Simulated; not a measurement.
# C₃H₁₀Ge: one molecule under many settings

How do the results and run time of C₃H₁₀Ge respond when the settings are drawn wide?

Program: an electronic-structure code, Gaussian basis. Level of theory: the settings change from run to run. These are calculated values, not measurements.

### 1 The relaxed structure

An earlier PBE0-D4 in a triple-zeta def2 set relaxation fixed the geometry.

SMILES `C[CH](C)[GeH3]`, 14 atoms, charge 0, spin multiplicity 1.

Atoms are counted from 1 here; the program's logs count them from 0.

Bond lengths: C1–C2 1.523 Å, C1–H5 1.093 Å, C1–H6 1.095 Å, C1–H7 1.094 Å, C2–C3 1.523 Å, C2–Ge4 1.969 Å, C2–H8 1.096 Å, C3–H9 1.094 Å, C3–H10 1.093 Å, C3–H11 1.095 Å, Ge4–H12 1.541 Å, Ge4–H13 1.542 Å, Ge4–H14 1.541 Å. Angles: C2–C1–H5 112.1°, C2–C1–H6 110.8°, C2–C1–H7 111.2°, H5–C1–H6 107.6°, H5–C1–H7 107.6°, H6–C1–H7 107.2°, C1–C2–C3 111.7°, C1–C2–Ge4 110.8°, C1–C2–H8 108.8°, C3–C2–Ge4 110.8°, C3–C2–H8 108.8°, Ge4–C2–H8 105.7°, C2–C3–H9 111.2°, C2–C3–H10 112.1°, C2–C3–H11 110.8°, H9–C3–H10 107.6°, H9–C3–H11 107.2°, H10–C3–H11 107.6° and more.

### 2 wPBEh/x2c-TZVPPall

This run has charge +1, multiplicity 2, coordinates scaled by 1.05, high accuracy.

The input, in.yaml:

```yaml
crystal:
  periodic: [false, false, false]
  atoms:
    - {symbol: C, position_ang: [-0.784039, 1.065465, -0.911007]}
    - {symbol: C, position_ang: [-0.352522, 0.146107, 0.323621]}
    - {symbol: C, position_ang: [0.913200, 0.746677, 1.093652]}
    - {symbol: Ge, position_ang: [0.016299, -1.791031, -0.297250]}
    - {symbol: H, position_ang: [-1.715925, 0.662312, -1.445570]}
    - {symbol: H, position_ang: [-1.018788, 2.135568, -0.560916]}
    - {symbol: H, position_ang: [0.058855, 1.139278, -1.688639]}
    - {symbol: H, position_ang: [-1.234682, 0.073832, 1.059025]}
    - {symbol: H, position_ang: [1.830171, 0.805571, 0.403476]}
    - {symbol: H, position_ang: [1.204524, 0.114235, 2.005687]}
    - {symbol: H, position_ang: [0.697148, 1.813822, 1.464226]}
    - {symbol: H, position_ang: [0.414088, -2.729595, 0.959146]}
    - {symbol: H, position_ang: [1.244764, -1.795139, -1.352110]}
    - {symbol: H, position_ang: [-1.286743, -2.417969, -1.022995]}
basis:
  gaussian: {orbitals: x2c-TZVPPall}
total_charge: 1
magnetization: {spin_polarized: true, initial_magnetization: 1}
hamiltonian: {xc: {name: wPBEh}}
accuracy: high
output: {forces: true}
```

Command:

```console
dft run in.yaml --threads 2 --pin off --events-out ev --progress --plain --max-ram 32768MiB --backend cpu
```

The log of the run:

```text
Functional definition: wPBEh
  name "wPBEh"
  cite "Heyd, Scuseria & Ernzerhof, J. Chem. Phys. 118, 8207 (2003) doi:10.1063/1.1564060"
  cite "Krukau, Vydrov, Izmaylov & Scuseria, J. Chem. Phys. 125, 224106 (2006) doi:10.1063/1.2404663"
  cite "Heyd & Scuseria, J. Chem. Phys. 120, 7274 (2004) doi:10.1063/1.1668634"
  cite "Ernzerhof & Perdew, J. Chem. Phys. 109, 3313 (1998) doi:10.1063/1.476928"
  cite "Perdew, Burke & Ernzerhof, Phys. Rev. Lett. 77, 3865 (1996) doi:10.1103/PhysRevLett.77.3865"
  parent pbe
  parameter a = 0.25
  parameter omega = 0.11/bohr
  exchange = wpbe_x - a*pbe_x_sr(omega) + a*exact_x_sr(omega)
  correlation = pbe_c
5057 factors; integrals over basis functions are off by at most 3.7e-8 eV
129 factors; integrals over basis functions are off by at most 1.2e-9 eV
mean field evaluation 1: about -60344.4332 eV, gradient 6.4e1 eV
mean field evaluation 2: about -60191.3570 eV, gradient 1.4e2 eV
mean field evaluation 4: about -60364.1656 eV, gradient 2.0e1 eV
mean field evaluation 8: about -60366.7133 eV, gradient 6.9e-1 eV
mean field evaluation 16: about -60366.7502 eV, gradient 3.9e-3 eV
mean field evaluation 32: about -60366.7502 eV, gradient 2.0e-7 eV
mean field -60366.75021920 eV, -2218.4371525026 hartree, gradient 7.1e-8 eV, S^2 0.753421; 2 other end points of the search recorded, 0 dependent functions left out
the calculation of the forces begins
reference -60366.75022397 eV, -2218.4371526778 hartree; 30, 29 occupied and 251, 252 virtual orbitals, 5057 factors
Total energy: -60366.75022397 eV, -2218.4371526778 hartree
Relativity: scalar
Atom 0 at    -0.784039     1.065465    -0.911007 Å, force     0.305238    -1.588116    -0.797119 eV/Å
Atom 1 at    -0.352522     0.146107     0.323621 Å, force    -0.547892     5.681742     1.367532 eV/Å
Atom 2 at     0.913200     0.746677     1.093652 Å, force     0.581876    -1.641173    -0.466130 eV/Å
Atom 3 at     0.016299    -1.791031    -0.297250 Å, force     0.671645    -3.213340    -1.081564 eV/Å
Atom 4 at    -1.715925     0.662312    -1.445570 Å, force     1.280404     0.629560     0.869382 eV/Å
Atom 5 at    -1.018788     2.135568    -0.560916 Å, force     0.358841    -1.428274    -0.025041 eV/Å
Atom 6 at     0.058855     1.139278    -1.688639 Å, force    -1.157374     0.032154     1.172256 eV/Å
Atom 7 at    -1.234682     0.073832     1.059025 Å, force     1.070414    -0.862751    -1.043263 eV/Å
Atom 8 at     1.830171     0.805571     0.403476 Å, force    -1.339537     0.068228     0.956035 eV/Å
Atom 9 at     1.204524     0.114235     2.005687 Å, force    -0.519439     0.966902    -1.260081 eV/Å
Atom 10 at     0.697148     1.813822     1.464226 Å, force    -0.132763    -1.336101    -0.605550 eV/Å
Atom 11 at     0.414088    -2.729595     0.959146 Å, force    -0.376493     1.178562    -0.631364 eV/Å
Atom 12 at     1.244764    -1.795139    -1.352110 Å, force    -0.928981     0.537170     0.882341 eV/Å
Atom 13 at    -1.286743    -2.417969    -1.022995 Å, force     0.734061     0.975436     0.662567 eV/Å
Dipole moment:    -0.081206     0.511657     0.150242 e Å
```

Wall time 2 min (2 threads, shared host); peak memory 3 GiB.

Largest force 5.870 eV/Å, ⟨S²⟩ 0.753.

### 3 SVWN5/aug-cc-pVDZ

This run has charge -1, multiplicity 2, a point charge of -1.00 e beside it.

The input, in.yaml:

```yaml
crystal:
  periodic: [false, false, false]
  atoms:
    - {symbol: C, position_ang: [-0.746704, 1.014728, -0.867626]}
    - {symbol: C, position_ang: [-0.335735, 0.139149, 0.308210]}
    - {symbol: C, position_ang: [0.869714, 0.711121, 1.041573]}
    - {symbol: Ge, position_ang: [0.015523, -1.705744, -0.283096]}
    - {symbol: H, position_ang: [-1.634214, 0.630773, -1.376733]}
    - {symbol: H, position_ang: [-0.970274, 2.033874, -0.534206]}
    - {symbol: H, position_ang: [0.056053, 1.085027, -1.608227]}
    - {symbol: H, position_ang: [-1.175888, 0.070316, 1.008595]}
    - {symbol: H, position_ang: [1.743020, 0.767210, 0.384263]}
    - {symbol: H, position_ang: [1.147166, 0.108795, 1.910178]}
    - {symbol: H, position_ang: [0.663950, 1.727450, 1.394501]}
    - {symbol: H, position_ang: [0.394369, -2.599614, 0.913472]}
    - {symbol: H, position_ang: [1.185489, -1.709657, -1.287723]}
    - {symbol: H, position_ang: [-1.225470, -2.302828, -0.974281]}
basis:
  gaussian: {orbitals: aug-cc-pVDZ, point_charges: [{charge: -1.00, position_ang: [4.386, -0.798, 0.325]}]}
total_charge: -1
magnetization: {spin_polarized: true, initial_magnetization: 1}
hamiltonian: {xc: {name: SVWN5}}
```

Same command.

The log of the run:

```text
Functional definition: SVWN5
  name "SVWN5"
  cite "Dirac, Proc. Camb. Phil. Soc. 26, 376 (1930) doi:10.1017/S0305004100016108"
  cite "Slater, Phys. Rev. 81, 385 (1951) doi:10.1103/PhysRev.81.385"
  cite "Vosko, Wilk & Nusair, Can. J. Phys. 58, 1200 (1980) doi:10.1139/p80-159"
  exchange = slater_x
  correlation = vwn5_c
1799 factors; their error is unknown
mean field evaluation 1: about -59660.6505 eV, gradient 4.6e1 eV
mean field evaluation 2: about -59588.2070 eV, gradient 1.1e2 eV
mean field evaluation 4: about -59671.3376 eV, gradient 1.0e1 eV
mean field evaluation 8: about -59671.9253 eV, gradient 9.7e-2 eV
mean field evaluation 16: about -59671.8715 eV, gradient 1.9e-3 eV
mean field evaluation 32: about -59671.8200 eV, gradient 7.3e-1 eV
mean field -59671.87154027 eV, -2192.9008320576 hartree, gradient 3.1e-5 eV, S^2 0.750100; 8 other end points of the search recorded, 0 dependent functions left out
reference -59671.87159036 eV, -2192.9008338986 hartree; 31, 30 occupied and 164, 165 virtual orbitals, 1799 factors
Total energy: -59671.87159036 eV, -2192.9008338986 hartree
```

Run time: 15 s. Hardware: 2 threads, shared host; peak memory 0.48 GiB.

⟨S²⟩ 0.750.

### 4 HSE06/cc-pVDZ

This run has charge -1, multiplicity 2, finite nuclei, relativity set to scalar.

Edit in.yaml of step 3 so:

```diff
@@ -18,5 +18,6 @@
 basis:
-  gaussian: {orbitals: aug-cc-pVDZ, point_charges: [{charge: -1.00, position_ang: [4.386, -0.798, 0.325]}]}
+  gaussian: {orbitals: cc-pVDZ, nuclear_model: gaussian}
 total_charge: -1
 magnetization: {spin_polarized: true, initial_magnetization: 1}
-hamiltonian: {xc: {name: SVWN5}}
+hamiltonian: {xc: {name: HSE06}, pseudopotentials: {relativity: scalar}}
+output: {forces: true}
```

Launched as before.

The log of the run:

```text
Functional definition: HSE06
  name "HSE06"
  cite "Heyd, Scuseria & Ernzerhof, J. Chem. Phys. 118, 8207 (2003) doi:10.1063/1.1564060"
  cite "Krukau, Vydrov, Izmaylov & Scuseria, J. Chem. Phys. 125, 224106 (2006) doi:10.1063/1.2404663"
  cite "Heyd & Scuseria, J. Chem. Phys. 120, 7274 (2004) doi:10.1063/1.1668634"
  cite "Ernzerhof & Perdew, J. Chem. Phys. 109, 3313 (1998) doi:10.1063/1.476928"
  cite "Perdew, Burke & Ernzerhof, Phys. Rev. Lett. 77, 3865 (1996) doi:10.1103/PhysRevLett.77.3865"
  parent pbe
  parameter a = 0.25
  parameter omega = 0.11/bohr
  # The whole range is PBE's own exchange, as in plane waves. The composition of these papers is wPBEh.
  exchange = pbe_x - a*pbe_x_sr(omega) + a*exact_x_sr(omega)
  correlation = pbe_c
1149 factors; integrals over basis functions are off by at most 1.0e-3 eV
103 factors; integrals over basis functions are off by at most 5.4e-7 eV
mean field evaluation 1: about -60240.8793 eV, gradient 2.4e1 eV
mean field evaluation 2: about -60239.8660 eV, gradient 2.8e1 eV
mean field evaluation 4: about -60243.8679 eV, gradient 1.5e0 eV
mean field evaluation 8: about -60244.0201 eV, gradient 1.2e-1 eV
mean field evaluation 16: about -60244.0203 eV, gradient 4.6e-4 eV
mean field evaluation 32: about -60243.8785 eV, gradient 1.2e0 eV
mean field -60244.02025136 eV, -2213.9269093741 hartree, gradient 1.3e-5 eV, S^2 0.751478; 7 other end points of the search recorded, 0 dependent functions left out
the calculation of the forces begins
reference -60244.02029893 eV, -2213.9269111220 hartree; 31, 30 occupied and 88, 89 virtual orbitals, 1149 factors
Total energy: -60244.02029893 eV, -2213.9269111220 hartree
Relativity: scalar
Atom 0 at    -0.746704     1.014728    -0.867626 Å, force     0.200179     0.011698     0.284609 eV/Å
Atom 1 at    -0.335735     0.139149     0.308210 Å, force     0.316588     0.340815    -0.212958 eV/Å
Atom 2 at     0.869714     0.711121     1.041573 Å, force    -0.238742     0.094684    -0.235795 eV/Å
Atom 3 at     0.015523    -1.705744    -0.283096 Å, force     0.515909    -1.190765    -0.625542 eV/Å
Atom 4 at    -1.634214     0.630773    -1.376733 Å, force    -0.598623    -0.422066    -0.276751 eV/Å
Atom 5 at    -0.970274     2.033874    -0.534206 Å, force    -0.098272     0.494612     0.226547 eV/Å
Atom 6 at     0.056053     1.085027    -1.608227 Å, force     0.393213    -0.051742    -0.300738 eV/Å
Atom 7 at    -1.175888     0.070316     1.008595 Å, force    -0.426778    -0.054209     0.352132 eV/Å
Atom 8 at     1.743020     0.767210     0.384263 Å, force     0.353577    -0.044582    -0.346554 eV/Å
Atom 9 at     1.147166     0.108795     1.910178 Å, force     0.098602    -0.553008     0.545648 eV/Å
Atom 10 at     0.663950     1.727450     1.394501 Å, force    -0.160984     0.507037     0.151492 eV/Å
Atom 11 at     0.394369    -2.599614     0.913472 Å, force     0.153826     0.168747     0.807553 eV/Å
Atom 12 at     1.185489    -1.709657    -1.287723 Å, force     0.230023     0.365767    -0.138169 eV/Å
Atom 13 at    -1.225470    -2.302828    -0.974281 Å, force    -0.738517     0.333013    -0.231474 eV/Å
Dipole moment:    -0.016467     0.072145     0.025531 e Å
```

Run time: 25 s. Hardware: 2 threads, shared host; peak memory 0.53 GiB.

Largest force 1.441 eV/Å, ⟨S²⟩ 0.751.

### 5 HSE06/pcseg-2

Set apart from the defaults: a grid of angular degree 47, a point charge of -1.00 e beside it, relativity set to none.

Edit in.yaml of step 4 so:

```diff
@@ -18,6 +18,4 @@
 basis:
-  gaussian: {orbitals: cc-pVDZ, nuclear_model: gaussian}
-total_charge: -1
-magnetization: {spin_polarized: true, initial_magnetization: 1}
-hamiltonian: {xc: {name: HSE06}, pseudopotentials: {relativity: scalar}}
+  gaussian: {orbitals: pcseg-2, final_grid: {core_spheres: 20, valence_spheres: 16, degree: 47}, point_charges: [{charge: -1.00, position_ang: [5.954, 0.566, -0.103]}]}
+hamiltonian: {xc: {name: HSE06}, pseudopotentials: {relativity: none}}
 output: {forces: true}
```

Launched as before.

The log of the run:

```text
Functional definition: HSE06
  name "HSE06"
  cite "Heyd, Scuseria & Ernzerhof, J. Chem. Phys. 118, 8207 (2003) doi:10.1063/1.1564060"
  cite "Krukau, Vydrov, Izmaylov & Scuseria, J. Chem. Phys. 125, 224106 (2006) doi:10.1063/1.2404663"
  cite "Heyd & Scuseria, J. Chem. Phys. 120, 7274 (2004) doi:10.1063/1.1668634"
  cite "Ernzerhof & Perdew, J. Chem. Phys. 109, 3313 (1998) doi:10.1063/1.476928"
  cite "Perdew, Burke & Ernzerhof, Phys. Rev. Lett. 77, 3865 (1996) doi:10.1103/PhysRevLett.77.3865"
  parent pbe
  parameter a = 0.25
  parameter omega = 0.11/bohr
  # The whole range is PBE's own exchange, as in plane waves. The composition of these papers is wPBEh.
  exchange = pbe_x - a*pbe_x_sr(omega) + a*exact_x_sr(omega)
  correlation = pbe_c
1395 factors; their error is unknown
112 factors; integrals over basis functions are off by at most 4.0e-7 eV
mean field evaluation 1: about -59771.1733 eV, gradient 7.1e1 eV
mean field evaluation 2: about -59755.1744 eV, gradient 1.0e2 eV
mean field evaluation 4: about -59782.9318 eV, gradient 6.2e0 eV
mean field evaluation 8: about -59783.0136 eV, gradient 4.3e-2 eV
mean field evaluation 16: about -59783.2170 eV, gradient 2.8e-4 eV
mean field -59783.21698619 eV, -2196.9927017227 hartree, gradient 5.1e-5 eV, S^2 0.000000; 0 other end points of the search recorded, 0 dependent functions left out
the calculation of the forces begins
reference -59783.21704699 eV, -2196.9927039569 hartree; 30, 30 occupied and 243, 243 virtual orbitals, 1395 factors
Total energy: -59783.21704699 eV, -2196.9927039569 hartree
Atom 0 at    -0.746704     1.014728    -0.867626 Å, force    -0.009117    -0.000059    -0.064696 eV/Å
Atom 1 at    -0.335735     0.139149     0.308210 Å, force    -0.080152     0.029012     0.074877 eV/Å
Atom 2 at     0.869714     0.711121     1.041573 Å, force     0.109348    -0.016912    -0.064970 eV/Å
Atom 3 at     0.015523    -1.705744    -0.283096 Å, force     0.282210     0.063868    -0.039019 eV/Å
Atom 4 at    -1.634214     0.630773    -1.376733 Å, force    -0.014967    -0.002547    -0.008666 eV/Å
Atom 5 at    -0.970274     2.033874    -0.534206 Å, force     0.016532    -0.003723     0.001837 eV/Å
Atom 6 at     0.056053     1.085027    -1.608227 Å, force    -0.014342     0.005015     0.045635 eV/Å
Atom 7 at    -1.175888     0.070316     1.008595 Å, force    -0.037360     0.000370    -0.012642 eV/Å
Atom 8 at     1.743020     0.767210     0.384263 Å, force     0.012255    -0.008119     0.102548 eV/Å
Atom 9 at     1.147166     0.108795     1.910178 Å, force     0.020391     0.022355    -0.046530 eV/Å
Atom 10 at     0.663950     1.727450     1.394501 Å, force    -0.015528    -0.013894    -0.010101 eV/Å
Atom 11 at     0.394369    -2.599614     0.913472 Å, force    -0.056368    -0.015122    -0.010992 eV/Å
Atom 12 at     1.185489    -1.709657    -1.287723 Å, force    -0.089957    -0.033941     0.035449 eV/Å
Atom 13 at    -1.225470    -2.302828    -0.974281 Å, force    -0.077424    -0.032866    -0.006253 eV/Å
Dipole moment:     0.195701     0.209661     0.063767 e Å
```

It took 19 s on 2 threads, shared host; peak memory 0.92 GiB.

Largest force 0.292 eV/Å, dipole 1.41 D.

### 6 revPBE0/def2-SVPD

Edit in.yaml of step 5 so:

```diff
@@ -18,4 +18,4 @@
 basis:
-  gaussian: {orbitals: pcseg-2, final_grid: {core_spheres: 20, valence_spheres: 16, degree: 47}, point_charges: [{charge: -1.00, position_ang: [5.954, 0.566, -0.103]}]}
-hamiltonian: {xc: {name: HSE06}, pseudopotentials: {relativity: none}}
+  gaussian: {orbitals: def2-SVPD}
+hamiltonian: {xc: {name: revPBE0}}
 output: {forces: true}
```

Launched as before.

The log of the run:

```text
Functional definition: revPBE0
  name "revPBE0"
  cite "Zhang & Yang, Phys. Rev. Lett. 80, 890 (1998) doi:10.1103/PhysRevLett.80.890"
  cite "Adamo & Barone, J. Chem. Phys. 110, 6158 (1999) doi:10.1063/1.478522"
  cite "Perdew, Burke & Ernzerhof, Phys. Rev. Lett. 77, 3865 (1996) doi:10.1103/PhysRevLett.77.3865"
  parameter a = 0.25
  parameter kappa = 1.245
  parameter beta = 0.06672455060314922
  exchange = (1 - a)*pbe_x(kappa = kappa, mu = beta*pi^2/3) + a*exact_x
  correlation = pbe_c(beta = beta)
1591 factors; their error is unknown
mean field evaluation 1: about -59771.2139 eV, gradient 5.3e1 eV
mean field evaluation 2: about -59766.6994 eV, gradient 6.6e1 eV
mean field evaluation 4: about -59777.8853 eV, gradient 2.7e0 eV
mean field evaluation 8: about -59778.0465 eV, gradient 9.9e-2 eV
mean field -59778.04655151 eV, -2196.8026917528 hartree, gradient 5.2e-5 eV, S^2 0.000000; 0 other end points of the search recorded, 0 dependent functions left out
the calculation of the forces begins
reference -59778.04659696 eV, -2196.8026934230 hartree; 30, 30 occupied and 148, 148 virtual orbitals, 1591 factors
Total energy: -59778.04659696 eV, -2196.8026934230 hartree
Atom 0 at    -0.746704     1.014728    -0.867626 Å, force    -0.039878    -0.005461    -0.001898 eV/Å
Atom 1 at    -0.335735     0.139149     0.308210 Å, force     0.090197    -0.065291    -0.086632 eV/Å
Atom 2 at     0.869714     0.711121     1.041573 Å, force    -0.005994    -0.011792     0.038129 eV/Å
Atom 3 at     0.015523    -1.705744    -0.283096 Å, force     0.003965    -0.153349    -0.027697 eV/Å
Atom 4 at    -1.634214     0.630773    -1.376733 Å, force    -0.204677    -0.068947    -0.120423 eV/Å
Atom 5 at    -0.970274     2.033874    -0.534206 Å, force    -0.057179     0.225169     0.060333 eV/Å
Atom 6 at     0.056053     1.085027    -1.608227 Å, force     0.162911     0.033889    -0.173296 eV/Å
Atom 7 at    -1.175888     0.070316     1.008595 Å, force    -0.198205    -0.011155     0.166073 eV/Å
Atom 8 at     1.743020     0.767210     0.384263 Å, force     0.202671     0.026246    -0.126788 eV/Å
Atom 9 at     1.147166     0.108795     1.910178 Å, force     0.070241    -0.120347     0.204082 eV/Å
Atom 10 at     0.663950     1.727450     1.394501 Å, force    -0.033764     0.220895     0.087410 eV/Å
Atom 11 at     0.394369    -2.599614     0.913472 Å, force     0.010567    -0.033655     0.035444 eV/Å
Atom 12 at     1.185489    -1.709657    -1.287723 Å, force     0.036902    -0.011753    -0.032917 eV/Å
Atom 13 at    -1.225470    -2.302828    -0.974281 Å, force    -0.037759    -0.024450    -0.021819 eV/Å
Dipole moment:    -0.043949     0.163629     0.063354 e Å
```

It took 9 s on 2 threads, shared host; peak memory 0.53 GiB.

Largest force 0.259 eV/Å, dipole 0.87 D.

### 7 HSE06/cc-pVTZ-DK

This run has density fitting with def2-universal-jkfit, D4 dispersion, high accuracy.

Edit in.yaml of step 6 so:

```diff
@@ -18,4 +18,5 @@
 basis:
-  gaussian: {orbitals: def2-SVPD}
-hamiltonian: {xc: {name: revPBE0}}
+  gaussian: {orbitals: cc-pVTZ-DK, fitting: {mean_field: def2-universal-jkfit}}
+hamiltonian: {xc: {name: HSE06}, dispersion: d4}
+accuracy: high
 output: {forces: true}
```

The command is unchanged.

The log of the run:

```text
Functional definition: HSE06
  name "HSE06"
  cite "Heyd, Scuseria & Ernzerhof, J. Chem. Phys. 118, 8207 (2003) doi:10.1063/1.1564060"
  cite "Krukau, Vydrov, Izmaylov & Scuseria, J. Chem. Phys. 125, 224106 (2006) doi:10.1063/1.2404663"
  cite "Heyd & Scuseria, J. Chem. Phys. 120, 7274 (2004) doi:10.1063/1.1668634"
  cite "Ernzerhof & Perdew, J. Chem. Phys. 109, 3313 (1998) doi:10.1063/1.476928"
  cite "Perdew, Burke & Ernzerhof, Phys. Rev. Lett. 77, 3865 (1996) doi:10.1103/PhysRevLett.77.3865"
  parent pbe
  parameter a = 0.25
  parameter omega = 0.11/bohr
  # The whole range is PBE's own exchange, as in plane waves. The composition of these papers is wPBEh.
  exchange = pbe_x - a*pbe_x_sr(omega) + a*exact_x_sr(omega)
  correlation = pbe_c
671 factors; integrals over basis functions are off by at most 1.1e0 eV
671 factors; integrals over basis functions are off by at most 2.9e-10 eV
mean field evaluation 1: about -60366.7172 eV, gradient 6.6e1 eV
mean field evaluation 2: about -60355.1766 eV, gradient 9.1e1 eV
mean field evaluation 4: about -60376.7115 eV, gradient 5.0e0 eV
mean field evaluation 8: about -60376.7628 eV, gradient 3.6e-2 eV
mean field evaluation 16: about -60376.7628 eV, gradient 2.9e-6 eV
mean field -60376.76277801 eV, -2218.8051072523 hartree, gradient 1.1e-8 eV, S^2 0.000000; 0 other end points of the search recorded, 0 dependent functions left out
the calculation of the forces begins
reference -60376.76278239 eV, -2218.8051074130 hartree; 30, 30 occupied and 243, 243 virtual orbitals, 671 factors
Total energy: -60376.97582362 eV, -2218.8129365341 hartree
Relativity: scalar
Atom 0 at    -0.746704     1.014728    -0.867626 Å, force    -0.003815    -0.009005    -0.024826 eV/Å
Atom 1 at    -0.335735     0.139149     0.308210 Å, force    -0.015366    -0.018054     0.010150 eV/Å
Atom 2 at     0.869714     0.711121     1.041573 Å, force     0.022114    -0.013867     0.005678 eV/Å
Atom 3 at     0.015523    -1.705744    -0.283096 Å, force     0.008613    -0.035019    -0.012849 eV/Å
Atom 4 at    -1.634214     0.630773    -1.376733 Å, force     0.019091     0.006593     0.011133 eV/Å
Atom 5 at    -0.970274     2.033874    -0.534206 Å, force     0.005023    -0.019794    -0.002729 eV/Å
Atom 6 at     0.056053     1.085027    -1.608227 Å, force    -0.015588    -0.002913     0.015224 eV/Å
Atom 7 at    -1.175888     0.070316     1.008595 Å, force     0.024354    -0.013547    -0.022647 eV/Å
Atom 8 at     1.743020     0.767210     0.384263 Å, force    -0.018038    -0.002293     0.012043 eV/Å
Atom 9 at     1.147166     0.108795     1.910178 Å, force    -0.006092     0.011388    -0.019241 eV/Å
Atom 10 at     0.663950     1.727450     1.394501 Å, force     0.000581    -0.018940    -0.008116 eV/Å
Atom 11 at     0.394369    -2.599614     0.913472 Å, force    -0.029934     0.071120    -0.101047 eV/Å
Atom 12 at     1.185489    -1.709657    -1.287723 Å, force    -0.095736    -0.002422     0.082374 eV/Å
Atom 13 at    -1.225470    -2.302828    -0.974281 Å, force     0.104793     0.046752     0.054855 eV/Å
Dipole moment:    -0.044665     0.172091     0.065295 e Å
```

It took 19 s on 2 threads, shared host; peak memory 0.92 GiB.

Largest force 0.127 eV/Å, dipole 0.91 D.

(Part 1 of 2 ends here.)

Hardware used for the timed runs behind this: 2 threads (processor not recorded), plus one NVIDIA H100 GPU for one of the runs. Some GPUs were shared with other jobs. The program was a development build.
